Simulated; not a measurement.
**CsAu(100) (Pm-3m bulk, slab 11 Å thick): relaxation and tunnelling images**

The task: relax CsAu(100) (Pm-3m bulk, slab 11 Å thick) and compute the vacuum tail of its states by energy, as an STM tip samples it.

Method: DFT PBE, scalar-relativistic, plane waves, PAW.

## Step 1: The structure to begin with

The structure is tetragonal, space group P4mm (No. 99). The conventional cell has a = 4.258 Å, b = 4.258 Å, c = 28.645 Å, α = 90.00°, β = 90.00°, γ = 90.00°. Around Cs (site symmetry 4mm) lie 4 Au at 3.69 Å. Au (site symmetry 4mm) has 8 Cs at 3.69 Å as nearest neighbours. Around Cs (site symmetry 4mm) lie 8 Au at 3.69 Å. Au (site symmetry 4mm) is surrounded by 4 Cs at 3.69 Å.

Structure file:

```
CELL_PARAMETERS angstrom
4.25800 0.00000 0.00000
0.00000 4.25800 0.00000
0.00000 0.00000 28.64500
ATOMIC_POSITIONS crystal
Cs 0.50000 0.50000 0.31419
Au 0.00000 0.00000 0.38851
Cs 0.50000 0.50000 0.46284
Au 0.00000 0.00000 0.53716
Cs 0.50000 0.50000 0.61149
Au 0.00000 0.00000 0.68581
```

Slab cut from the bulk at the bulk's listed lattice constants, lower half held.

## Step 2: Relaxing the atoms

Input file input.yaml:

```yaml
crystal:
  lattice:
    - [4.258, 0.0, 0.0]
    - [0.0, 4.258, 0.0]
    - [0.0, 0.0, 28.6449999016]
  atoms:
    - { symbol: Cs, position: [0.5, 0.5, 0.3141909594] }
    - { symbol: Au, position: [0.0, 0.0, 0.3885145696] }
    - { symbol: Cs, position: [0.5, 0.5, 0.4628381899] }
    - { symbol: Au, position: [0.0, 0.0, 0.5371618101] }
    - { symbol: Cs, position: [0.5, 0.5, 0.6114854304] }
    - { symbol: Au, position: [0.0, 0.0, 0.6858090406] }
basis:
  ecutwfc: 420.0
  fft_grid_basis: typed
kpoints:
  mp_grid: { grid: [6, 6, 1] }
hamiltonian:
  xc: pbe
scf:
  occupations: { method: gaussian, width: 0.1 }
output:
  forces: true
  eigenvalues: true
efield:
  axis: 3
  dipole_correction: true
  ramp_width: 0.04
relax:
  adjacent_minimum: "off"
  f_tol: 0.04
  max_steps: 40
  constraints: [{ sites: [0, 1, 2] }]
```

Run with:

```console
$ dft run input.yaml --threads 1 --pin off --max-ram 2211MiB --backend cpu --events-out ev --progress --plain --runs-dir out
```

Standard output:

```text
Warning: RAYON_NUM_THREADS=1 ignored (pool sized by the plan → 1); use --threads N
Engine: dft, aarch64-unknown-linux-gnu
Pseudopotentials: kind: paw
Pseudopotential: Cs, paw, valence charge 9, recommended cutoff 420 eV (normal), Cs.paw
Pseudopotential: Au, paw, valence charge 19, recommended cutoff 420 eV (normal), Au.paw
Functional definition: PBE
  parameter kappa = 0.804
  parameter beta = 0.06672455060314922
  exchange = pbe_x(kappa = kappa, mu = beta*pi^2/3)
  correlation = pbe_c(beta = beta)
Crystal: 6 atoms, lattice volume = 519.350 Å³
Basis set: ecut = 420 eV, 10095 PW (Γ), exchange–correlation on 60×60×384 points (8 copies of the dense FFT grid, shifted against one another)
Bands: 51, of which v1, the nominal top of the filled ones, is band 42 counted from 1 (41 counted from 0)
Symmetry: 8 space group operations
Space group: P4mm (ITA 99), of the structure as read, at distance tolerance 8.0e-5 Å
k-points: 10 of 36
Non-local potential: Cs, projectors of the file, l = 0: 3, l = 1: 2, l = 2: 2, l = 3: 2
Non-local potential: Au, projectors of the file, l = 0: 3, l = 1: 2, l = 2: 2, l = 3: 1
PAW form: soft (Blöchl's): semilocal exchange-correlation on the pseudo side does not see the compensation charge
PAW one-centre angular grid: Cs, 194 points (default); XC on 64 Gauss nodes
PAW one-centre angular grid: Au, 590 points (default); XC on 64 Gauss nodes
Initial density: superposition of atomic densities (neutral atoms: chi_scale 0, normalization atom), corrected by the library's trained network
Initial wavefunctions: pseudopotential atomic-orbital guess
Functional: x = pbe(κ = 0.804, μ = 0.2195149727645171), c = pbe(β = 0.06672455060314922)
SCF iter   1: F=—  HF=-56460.476819 eV  |F-HF|=—  |Δ(HF+E_count)|=         —  Δρ=1.51e-3  dr2=3.85e-1  ethr=1.77e-3  p=-0.370 e·Å  D=-1.29e-1 V/Å  ΔV_dip=3.69 eV  dr2_dipole=2.76e-1  V_vac-E_F(+/−)=5.72/2.03 eV  ⟨swp⟩=13.3  Hψ=2711  notcnv=0
efield: sawtooth ramp at fractional position 0.9800 (placed from the atoms, in the widest stretch of the axis that holds none; the zero of the levels goes with the place), width 0.0400; the density the first Hamiltonian is built on has a dipole p = -0.370 e·Å; the dipole correction subtracts the counter field D = -1.29e-1 V/Å, which shifts the + side's vacuum level by +3.69 eV against the − side's; the planar-averaged density in the ramp window peaks in size at 1.1e-5 e/Å³
preconditioner: auto → LDOS  [insulator: Δε(μ)=0.185 eV  Ē_g=6.932 eV  σ=0.100 eV  W_gap=0.81  n_scr=70 (ndim 8)  ℏωp=12.0 eV  f_vac=0.518  D(μ)=2.01/eV (n_scr^D=6)  ε∞_Penn≈4.0  β→1.0]
SCF iter   2: F=—  HF=-56460.489024 eV  |F-HF|=—  |Δ(HF+E_count)|=   1.22e-2  Δρ=2.42e-3  dr2=6.71e-1  ethr=4.59e-4  p=-0.402 e·Å  D=-1.40e-1 V/Å  ΔV_dip=4.02 eV  dr2_dipole=5.40e-1  V_vac-E_F(+/−)=6.13/2.11 eV  ⟨swp⟩=2.9  Hψ=787  notcnv=0  defer=32
SCF iter   3: F=—  HF=-56460.467307 eV  |F-HF|=—  |Δ(HF+E_count)|=   2.17e-2  Δρ=5.98e-4  dr2=8.73e-3  ethr=4.59e-4  p=-0.388 e·Å  D=-1.35e-1 V/Å  ΔV_dip=3.87 eV  dr2_dipole=2.64e-3  V_vac-E_F(+/−)=6.00/2.12 eV  ⟨swp⟩=1.8  Hψ=497  notcnv=0  defer=32
SCF iter   4: F=—  HF=-56460.468915 eV  |F-HF|=—  |Δ(HF+E_count)|=   1.61e-3  Δρ=7.66e-4  dr2=2.10e-2  ethr=1.04e-5  p=-0.383 e·Å  D=-1.33e-1 V/Å  ΔV_dip=3.82 eV  dr2_dipole=1.17e-2  V_vac-E_F(+/−)=6.02/2.20 eV  ⟨swp⟩=2.0  Hψ=747  notcnv=0  defer=22
SCF iter   5: F=—  HF=-56460.467654 eV  |F-HF|=—  |Δ(HF+E_count)|=   1.26e-3  Δρ=2.86e-4  dr2=8.18e-3  ethr=1.04e-5  p=-0.381 e·Å  D=-1.33e-1 V/Å  ΔV_dip=3.80 eV  dr2_dipole=7.65e-3  V_vac-E_F(+/−)=6.03/2.23 eV  ⟨swp⟩=2.0  Hψ=755  notcnv=0  defer=21
SCF iter   6: F=—  HF=-56460.467585 eV  |F-HF|=—  |Δ(HF+E_count)|=   6.95e-5  Δρ=1.54e-4  dr2=1.78e-3  ethr=9.74e-6  p=-0.377 e·Å  D=-1.31e-1 V/Å  ΔV_dip=3.76 eV  dr2_dipole=1.53e-3  V_vac-E_F(+/−)=6.03/2.27 eV  ⟨swp⟩=1.6  Hψ=481  notcnv=0  defer=21
SCF iter   7: F=—  HF=-56460.467557 eV  |F-HF|=—  |Δ(HF+E_count)|=   2.80e-5  Δρ=6.41e-5  dr2=9.84e-5  ethr=2.12e-6  p=-0.374 e·Å  D=-1.30e-1 V/Å  ΔV_dip=3.73 eV  dr2_dipole=5.63e-5  V_vac-E_F(+/−)=6.03/2.30 eV  ⟨swp⟩=2.0  Hψ=589  notcnv=0  defer=21
SCF iter   8: F=—  HF=-56460.467573 eV  |F-HF|=—  |Δ(HF+E_count)|=   1.64e-5  Δρ=3.79e-5  dr2=8.14e-5  ethr=4.76e-8  p=-0.373 e·Å  D=-1.30e-1 V/Å  ΔV_dip=3.72 eV  dr2_dipole=3.87e-5  V_vac-E_F(+/−)=6.03/2.31 eV  ⟨swp⟩=14.9  Hψ=2570  notcnv=0
SCF iter   9: F=—  HF=-56460.467576 eV  |F-HF|=—  |Δ(HF+E_count)|=   2.73e-6  Δρ=2.07e-5  dr2=6.01e-5  ethr=9.69e-8  p=-0.372 e·Å  D=-1.30e-1 V/Å  ΔV_dip=3.72 eV  dr2_dipole=3.47e-5  V_vac-E_F(+/−)=6.03/2.31 eV  ⟨swp⟩=1.6  Hψ=517  notcnv=0
SCF iter  10: F=-56460.467557 eV  HF=-56460.467578 eV  |F-HF|=2.08e-5  |Δ(HF+E_count)|=   2.13e-6  Δρ=1.10e-5  dr2=1.39e-5  ethr=4.76e-8  p=-0.372 e·Å  D=-1.30e-1 V/Å  ΔV_dip=3.71 eV  dr2_dipole=9.08e-6  V_vac-E_F(+/−)=6.03/2.32 eV  ⟨swp⟩=5.4  Hψ=1731  notcnv=0
SCF 1 converged in 10 iterations: F = -56460.467557 eV  dr2 = 1.39e-5
relax step   1: F+E_penalty+E_count = -56460.46755716 eV  Δ(F+E_penalty+E_count) = +0.000e0 eV  max|allowed force component| = 3.763e-1 eV/Å  Δτ_max = 0.0000 Å  (10 SCF iters, dr2 threshold 4.00e-5 eV, accepted)
Initial density: handed on by an earlier stage of this run
Initial wavefunctions: those handed on with the density
iter 1 solved again at ethr=2.44e-5 eV; its pass at ethr=3.10e-3 eV (dr2=2.05e-2 eV) is discarded
SCF iter   1: F=—  HF=-56460.510322 eV  |F-HF|=—  |Δ(HF+E_count)|=         —  Δρ=1.27e-3  dr2=2.12e-2  ethr=2.44e-5  p=-0.372 e·Å  D=-1.30e-1 V/Å  ΔV_dip=3.71 eV  dr2_dipole=1.19e-2  V_vac-E_F(+/−)=6.06/2.35 eV  ⟨swp⟩=2.0  Hψ=1533  notcnv=0  defer=29
efield: sawtooth ramp at fractional position 0.9800 (handed on by an earlier solve), width 0.0400; the density the first Hamiltonian is built on has a dipole p = -0.372 e·Å; the dipole correction subtracts the counter field D = -1.30e-1 V/Å, which shifts the + side's vacuum level by +3.71 eV against the − side's; the planar-averaged density in the ramp window peaks in size at 8.1e-6 e/Å³
preconditioner: auto → LDOS  [insulator: Δε(μ)=0.116 eV  Ē_g=6.919 eV  σ=0.100 eV  W_gap=0.59  n_scr=70 (ndim 8)  ℏωp=12.0 eV  f_vac=0.516  D(μ)=3.38/eV (n_scr^D=8)  ε∞_Penn≈4.0  β→1.0]
SCF iter   2: F=—  HF=-56460.509362 eV  |F-HF|=—  |Δ(HF+E_count)|=   9.60e-4  Δρ=5.05e-4  dr2=6.46e-3  ethr=2.44e-5  p=-0.373 e·Å  D=-1.30e-1 V/Å  ΔV_dip=3.73 eV  dr2_dipole=2.27e-3  V_vac-E_F(+/−)=6.05/2.32 eV  ⟨swp⟩=2.0  Hψ=595  notcnv=0  defer=29
SCF iter   3: F=—  HF=-56460.510410 eV  |F-HF|=—  |Δ(HF+E_count)|=   1.05e-3  Δρ=7.81e-4  dr2=7.99e-3  ethr=7.69e-6  p=-0.373 e·Å  D=-1.30e-1 V/Å  ΔV_dip=3.72 eV  dr2_dipole=8.14e-5  V_vac-E_F(+/−)=6.03/2.31 eV  ⟨swp⟩=2.0  Hψ=841  notcnv=0  defer=29
SCF iter   4: F=—  HF=-56460.508789 eV  |F-HF|=—  |Δ(HF+E_count)|=   1.62e-3  Δρ=1.04e-4  dr2=2.52e-4  ethr=7.69e-6  p=-0.373 e·Å  D=-1.30e-1 V/Å  ΔV_dip=3.72 eV  dr2_dipole=7.98e-5  V_vac-E_F(+/−)=6.03/2.31 eV  ⟨swp⟩=2.0  Hψ=673  notcnv=0  defer=29
SCF iter   5: F=—  HF=-56460.508784 eV  |F-HF|=—  |Δ(HF+E_count)|=   4.89e-6  Δρ=4.06e-5  dr2=2.65e-5  ethr=3.00e-7  p=-0.372 e·Å  D=-1.30e-1 V/Å  ΔV_dip=3.72 eV  dr2_dipole=8.84e-6  V_vac-E_F(+/−)=6.03/2.31 eV  ⟨swp⟩=2.0  Hψ=638  notcnv=0  defer=29
iter 6 did not close the SCF: its close was put off until two iterations running show no level that it waits for move by more than its bar (scf_convergence_deferred on its scf_iter line)
SCF iter   6: F=-56460.508787 eV  HF=-56460.508786 eV  |F-HF|=6.48e-7  |Δ(HF+E_count)|=   1.86e-6  Δρ=1.23e-5  dr2=2.58e-6  ethr=1.05e-8  p=-0.372 e·Å  D=-1.30e-1 V/Å  ΔV_dip=3.72 eV  dr2_dipole=1.85e-7  V_vac-E_F(+/−)=6.03/2.32 eV  ⟨swp⟩=13.9  Hψ=2347  notcnv=0
iter 7 did not close the SCF: its close was put off until two iterations running show no level that it waits for move by more than its bar (scf_convergence_deferred on its scf_iter line)
SCF iter   7: F=-56460.508788 eV  HF=-56460.508788 eV  |F-HF|=8.90e-8  |Δ(HF+E_count)|=   1.75e-6  Δρ=5.14e-6  dr2=8.11e-7  ethr=3.07e-9  p=-0.372 e·Å  D=-1.30e-1 V/Å  ΔV_dip=3.71 eV  dr2_dipole=2.37e-8  V_vac-E_F(+/−)=6.03/2.32 eV  ⟨swp⟩=4.4  Hψ=1757  notcnv=0
SCF iter   8: F=-56460.508788 eV  HF=-56460.508788 eV  |F-HF|=2.36e-8  |Δ(HF+E_count)|=   3.86e-7  Δρ=3.35e-6  dr2=2.51e-7  ethr=9.66e-10  p=-0.372 e·Å  D=-1.30e-1 V/Å  ΔV_dip=3.71 eV  dr2_dipole=1.85e-9  V_vac-E_F(+/−)=6.03/2.32 eV  ⟨swp⟩=3.2  Hψ=1551  notcnv=0
SCF 2 converged in 8 iterations: F = -56460.508788 eV  dr2 = 2.51e-7
relax step   2: F+E_penalty+E_count = -56460.50878802 eV  Δ(F+E_penalty+E_count) = -4.123e-2 eV  max|allowed force component| = 2.248e-1 eV/Å  Δτ_max = 0.0717 Å  (8 SCF iters, dr2 threshold 8.85e-6 eV, accepted)
SCF iter   1: F=—  HF=-56460.547773 eV  |F-HF|=—  |Δ(HF+E_count)|=         —  Δρ=2.98e-3  dr2=4.80e-2  ethr=9.19e-4  p=-0.372 e·Å  D=-1.30e-1 V/Å  ΔV_dip=3.71 eV  dr2_dipole=1.10e-2  V_vac-E_F(+/−)=6.08/2.36 eV  ⟨swp⟩=4.2  Hψ=1151  notcnv=0  defer=35
efield: sawtooth ramp at fractional position 0.9800 (handed on by an earlier solve), width 0.0400; the density the first Hamiltonian is built on has a dipole p = -0.372 e·Å; the dipole correction subtracts the counter field D = -1.30e-1 V/Å, which shifts the + side's vacuum level by +3.71 eV against the − side's; the planar-averaged density in the ramp window peaks in size at 7.1e-6 e/Å³
preconditioner: auto → LDOS  [metal: Δε(μ)=0.081 eV  Ē_g=6.916 eV  σ=0.100 eV  W_gap=0.43  n_scr=70 (ndim 8)  ℏωp=12.0 eV  f_vac=0.518  D(μ)=3.88/eV (n_scr^D=10)  β→1.0]
SCF iter   2: F=—  HF=-56460.545920 eV  |F-HF|=—  |Δ(HF+E_count)|=   1.85e-3  Δρ=1.55e-3  dr2=3.79e-2  ethr=5.71e-5  p=-0.375 e·Å  D=-1.31e-1 V/Å  ΔV_dip=3.74 eV  dr2_dipole=7.38e-3  V_vac-E_F(+/−)=6.07/2.33 eV  ⟨swp⟩=2.2  Hψ=905  notcnv=0  defer=35
SCF iter   3: F=—  HF=-56460.542352 eV  |F-HF|=—  |Δ(HF+E_count)|=   3.57e-3  Δρ=1.05e-3  dr2=1.36e-2  ethr=4.51e-5  p=-0.373 e·Å  D=-1.30e-1 V/Å  ΔV_dip=3.73 eV  dr2_dipole=1.52e-3  V_vac-E_F(+/−)=6.04/2.32 eV  ⟨swp⟩=2.0  Hψ=848  notcnv=0  defer=35
SCF iter   4: F=—  HF=-56460.539864 eV  |F-HF|=—  |Δ(HF+E_count)|=   2.49e-3  Δρ=2.49e-4  dr2=1.26e-3  ethr=1.62e-5  p=-0.373 e·Å  D=-1.30e-1 V/Å  ΔV_dip=3.73 eV  dr2_dipole=7.43e-4  V_vac-E_F(+/−)=6.04/2.31 eV  ⟨swp⟩=2.0  Hψ=671  notcnv=0  defer=35
SCF iter   5: F=—  HF=-56460.539887 eV  |F-HF|=—  |Δ(HF+E_count)|=   2.24e-5  Δρ=1.29e-4  dr2=3.78e-4  ethr=1.50e-6  p=-0.374 e·Å  D=-1.30e-1 V/Å  ΔV_dip=3.73 eV  dr2_dipole=1.46e-4  V_vac-E_F(+/−)=6.03/2.30 eV  ⟨swp⟩=2.0  Hψ=611  notcnv=0  defer=35
SCF iter   6: F=—  HF=-56460.539857 eV  |F-HF|=—  |Δ(HF+E_count)|=   2.99e-5  Δρ=2.48e-5  dr2=2.39e-5  ethr=4.50e-7  p=-0.373 e·Å  D=-1.30e-1 V/Å  ΔV_dip=3.73 eV  dr2_dipole=8.08e-6  V_vac-E_F(+/−)=6.03/2.30 eV  ⟨swp⟩=2.0  Hψ=598  notcnv=0  defer=35
SCF iter   7: F=—  HF=-56460.539859 eV  |F-HF|=—  |Δ(HF+E_count)|=   2.53e-6  Δρ=1.19e-5  dr2=4.92e-6  ethr=2.85e-8  p=-0.373 e·Å  D=-1.30e-1 V/Å  ΔV_dip=3.73 eV  dr2_dipole=1.28e-6  V_vac-E_F(+/−)=6.03/2.30 eV  ⟨swp⟩=2.0  Hψ=746  notcnv=0  defer=35
SCF iter   8: F=-56460.539861 eV  HF=-56460.539861 eV  |F-HF|=6.13e-8  |Δ(HF+E_count)|=   1.73e-6  Δρ=5.05e-6  dr2=8.57e-7  ethr=3.76e-9  p=-0.373 e·Å  D=-1.30e-1 V/Å  ΔV_dip=3.72 eV  dr2_dipole=1.70e-8  V_vac-E_F(+/−)=6.03/2.30 eV  ⟨swp⟩=14.2  Hψ=2272  notcnv=0
SCF 3 converged in 8 iterations: F = -56460.539861 eV  dr2 = 8.57e-7
relax step   3: F+E_penalty+E_count = -56460.53986090 eV  Δ(F+E_penalty+E_count) = -3.107e-2 eV  max|allowed force component| = 2.735e-2 eV/Å  Δτ_max = 0.1623 Å  (8 SCF iters, dr2 threshold 3.16e-6 eV, accepted)
iter 1 solved again at ethr=1.01e-9 eV; its pass at ethr=3.10e-3 eV (dr2=8.52e-7 eV) is discarded
SCF iter   1: F=—  HF=-56460.539842 eV  |F-HF|=—  |Δ(HF+E_count)|=         —  Δρ=5.06e-6  dr2=8.52e-7  ethr=1.01e-9  p=-0.373 e·Å  D=-1.30e-1 V/Å  ΔV_dip=3.72 eV  dr2_dipole=1.67e-8  V_vac-E_F(+/−)=6.03/2.30 eV  ⟨swp⟩=1.0  Hψ=1260  notcnv=0
efield: sawtooth ramp at fractional position 0.9800 (handed on by an earlier solve), width 0.0400; the density the first Hamiltonian is built on has a dipole p = -0.373 e·Å; the dipole correction subtracts the counter field D = -1.30e-1 V/Å, which shifts the + side's vacuum level by +3.72 eV against the − side's; the planar-averaged density in the ramp window peaks in size at 7.8e-6 e/Å³
preconditioner: auto → LDOS  [metal: Δε(μ)=0.085 eV  Ē_g=6.901 eV  σ=0.100 eV  W_gap=0.45  n_scr=70 (ndim 8)  ℏωp=12.0 eV  f_vac=0.521  D(μ)=3.94/eV (n_scr^D=10)  β→1.0]
SCF iter   2: F=—  HF=-56460.539861 eV  |F-HF|=—  |Δ(HF+E_count)|=   1.91e-5  Δρ=3.93e-6  dr2=8.01e-7  ethr=1.01e-9  p=-0.373 e·Å  D=-1.30e-1 V/Å  ΔV_dip=3.72 eV  dr2_dipole=1.91e-7  V_vac-E_F(+/−)=6.03/2.31 eV  ⟨swp⟩=2.3  Hψ=744  notcnv=0
SCF iter   3: F=—  HF=-56460.539861 eV  |F-HF|=—  |Δ(HF+E_count)|=   1.03e-7  Δρ=4.00e-6  dr2=2.55e-7  ethr=9.54e-10  p=-0.373 e·Å  D=-1.30e-1 V/Å  ΔV_dip=3.72 eV  dr2_dipole=2.35e-9  V_vac-E_F(+/−)=6.03/2.31 eV  ⟨swp⟩=2.0  Hψ=647  notcnv=0
SCF iter   4: F=-56460.539861 eV  HF=-56460.539861 eV  |F-HF|=6.48e-8  |Δ(HF+E_count)|=   5.78e-8  Δρ=2.16e-6  dr2=6.74e-8  ethr=1.19e-10  p=-0.373 e·Å  D=-1.30e-1 V/Å  ΔV_dip=3.72 eV  dr2_dipole=1.05e-8  V_vac-E_F(+/−)=6.03/2.31 eV  ⟨swp⟩=5.3  Hψ=2159  notcnv=0
SCF 4 converged in 4 iterations: F = -56460.539861 eV  dr2 = 6.74e-8
relax step   4: F+E_penalty+E_count = -56460.53986134 eV  Δ(F+E_penalty+E_count) = -4.384e-7 eV  max|allowed force component| = 2.742e-2 eV/Å  Δτ_max = 0.0000 Å  (4 SCF iters, accepted)
SCF converged after 4 iterations
Free energy (F): -56460.539861 eV
Harris-Foulkes:  -56460.539861 eV  (|F-HF|=6.48e-8)
Internal energy: -56460.520160 eV  (E = F + TS)
E sigma→0 (E₀):  -56460.530011 eV
Entropy (-TS):   -0.019701 eV (-3.283 meV/atom)
Fermi energy:    1.157433 eV
Dipole field:    D = -0.129947 V/Å  (p = -0.372962 e·Å, saw-weighted, corrected)
Work function:   Φ+ = 6.0285 eV   Φ− = 2.3061 eV
Levels:          The Fermi level and band energies are counted from a zero that moves with the ramp; work functions are not
--- Per-component energies (eV) ---
  E_band       = -1897.799993
  E_kinetic    = 2252.210795
  E_local      = -63279.144021  (includes V_loc(G=0)·N_el)
  E_nonlocal   = 311.265119
  E_hartree    = 30586.418309
  E_xc         = -1206.617924
  E_vxc        = -1203.577895  (∫ρ·V_xc dr)
  E_paw        = -44323.239326  (= ΣΔE_a)
  E_vpaw       = -1154.953404  (= ΣTr[D̂ρ^β])
  E_aug_tail   = 0.004267  (compensation charges beyond the density's cutoff)
  E_efield     = 0.024233  (sawtooth field / dipole correction)
  E_vefield    = 3.579928  (∫n·V_field dr)
  E_ewald      = 19198.558388
  E_smearing   = -0.019701  (= −TS)
  E_closure    = -0.000000  (closes the sum)
  Σ components = -56460.539861   (vs F -56460.539861, Δ=0.00e0)
--- Forces (eV/Å), atoms counted from 1 ---
  atom   1  Cs    -0.00000000     0.00000000     0.17084839
  atom   2  Au    -0.00000000     0.00000000    -0.38513028
  atom   3  Cs    -0.00000000     0.00000000     0.21027072
  atom   4  Au    -0.00000000     0.00000000    -0.02554500
  atom   5  Cs     0.00000000     0.00000000     0.02741937
  atom   6  Au     0.00000000     0.00000000     0.00217746
  max |Σ_I F_I| component: 4.07e-5 eV/Å
--- Band table (eV; the first three rows and the last of 10) ---
  k-point 0: bands = ["-103.7212", "-102.5472", "-101.5682", "-55.1738", "-55.1738", "-55.1707", "-54.0066", "-53.9989", "-53.9989", "-53.0437", "-53.0437", "-53.0260", "-22.5553", "-20.7923", "-19.8653", "-9.4832", "-9.0947", "-9.0947", "-7.8731", "-7.3748", "-7.3748", "-6.8287", "-6.4417", "-6.4417", "-2.6324", "-2.6048", "-2.4493", "-2.2546", "-2.2536", "-2.2536", "-1.4576", "-1.3247", "-1.1109", "-1.0867", "-1.0867", "-1.0856", "-0.4841", "-0.3170", "-0.1266", "-0.0952", "-0.0952", "0.0748", "0.8826", "1.9333", "2.9322", "3.2230", "3.5745", "4.4004", "4.6702", "4.7296", "4.7296"]
  k-point 1: bands = ["-103.7212", "-102.5472", "-101.5682", "-55.1739", "-55.1738", "-55.1707", "-54.0066", "-53.9990", "-53.9988", "-53.0439", "-53.0437", "-53.0260", "-22.5431", "-20.7792", "-19.8525", "-9.4550", "-9.2794", "-9.0783", "-7.8325", "-7.5914", "-7.3564", "-6.7950", "-6.6450", "-6.4240", "-2.5936", "-2.4405", "-2.3136", "-2.2796", "-2.2737", "-2.2714", "-1.4156", "-1.2578", "-1.1332", "-1.1280", "-1.0815", "-0.8905", "-0.4381", "-0.2624", "-0.1593", "-0.1317", "-0.0950", "0.2858", "1.0228", "2.1800", "3.1064", "3.3726", "3.7416", "4.1888", "4.5297", "4.8677", "4.8884"]
  k-point 2: bands = ["-103.7212", "-102.5472", "-101.5682", "-55.1741", "-55.1738", "-55.1706", "-54.0066", "-53.9992", "-53.9988", "-53.0441", "-53.0437", "-53.0260", "-22.5183", "-20.7528", "-19.8267", "-9.6201", "-9.3936", "-9.0450", "-7.9749", "-7.7489", "-7.3189", "-7.0127", "-6.7240", "-6.3879", "-2.5888", "-2.3973", "-2.3233", "-2.3125", "-2.2819", "-1.7093", "-1.3781", "-1.1942", "-1.1657", "-1.1178", "-1.0861", "-0.5110", "-0.3548", "-0.1912", "-0.1902", "-0.1279", "-0.1043", "0.7228", "1.3984", "2.5833", "2.7620", "3.4848", "3.7660", "4.0025", "4.4174", "4.6872", "4.7760"]
  k-point 9: bands = ["-103.7212", "-102.5472", "-101.5682", "-55.1742", "-55.1742", "-55.1706", "-54.0066", "-53.9993", "-53.9993", "-53.0442", "-53.0442", "-53.0259", "-22.4584", "-20.6901", "-19.7649", "-9.6535", "-9.6535", "-9.2856", "-7.9786", "-7.9786", "-7.6277", "-7.0291", "-7.0291", "-6.6067", "-2.4082", "-2.4064", "-2.3413", "-2.3413", "-2.0416", "-1.3209", "-1.2224", "-1.1721", "-1.1721", "-0.9188", "-0.8711", "-0.2606", "-0.1818", "-0.1696", "-0.1696", "0.0664", "0.2261", "1.2616", "1.9284", "1.9284", "2.1761", "3.4584", "3.4584", "4.2432", "4.2898", "4.2898", "4.3521"]
--- Relaxed structure (4 steps of the walk, 4 accepted, 0 SCFs on fresh bases) ---
  F+E_penalty+E_count = -56460.53986134 eV   max|allowed force component| = 2.742e-2 eV/Å
  atoms:
    - { symbol: Cs, position: [0.5, 0.5, 0.3141909594] }
    - { symbol: Au, position: [0.0, 0.0, 0.3885145696000001] }
    - { symbol: Cs, position: [0.5, 0.5, 0.46283818990000003] }
    - { symbol: Au, position: [1.8021670084941037e-34, 0.0, 0.52917069529712] }
    - { symbol: Cs, position: [0.5, 0.5, 0.6169911335436322] }
    - { symbol: Au, position: [3.166160077668072e-34, 0.0, 0.6824484601878806] }
```

Wall time 1.8 min (1 thread of Arm Neoverse V1, shared host); peak memory 0.65 GiB.

Relaxation path:

| step | E - E(step 1) (eV/cell) | largest force component (eV/Å) |
| --- | --- | --- |
| 1 | 0.0000 | 0.3763 |
| 2 | -0.0412 | 0.2248 |
| 3 | -0.0723 | 0.0273 |
| 4 | -0.0723 | 0.0274 |

Step 1 is the start.

A dipole layer in the vacuum cancels the field that periodic copies would set up if the slab's two faces differ.

Atoms 1, 2, 3 (counted from 1; the input counts from 0) are held at their places.

From the log: work function 6.03 eV (top face), 2.31 eV (bottom face); dipole along +c -0.373 e·Å per cell.

(Continued in part 2 of 2.)
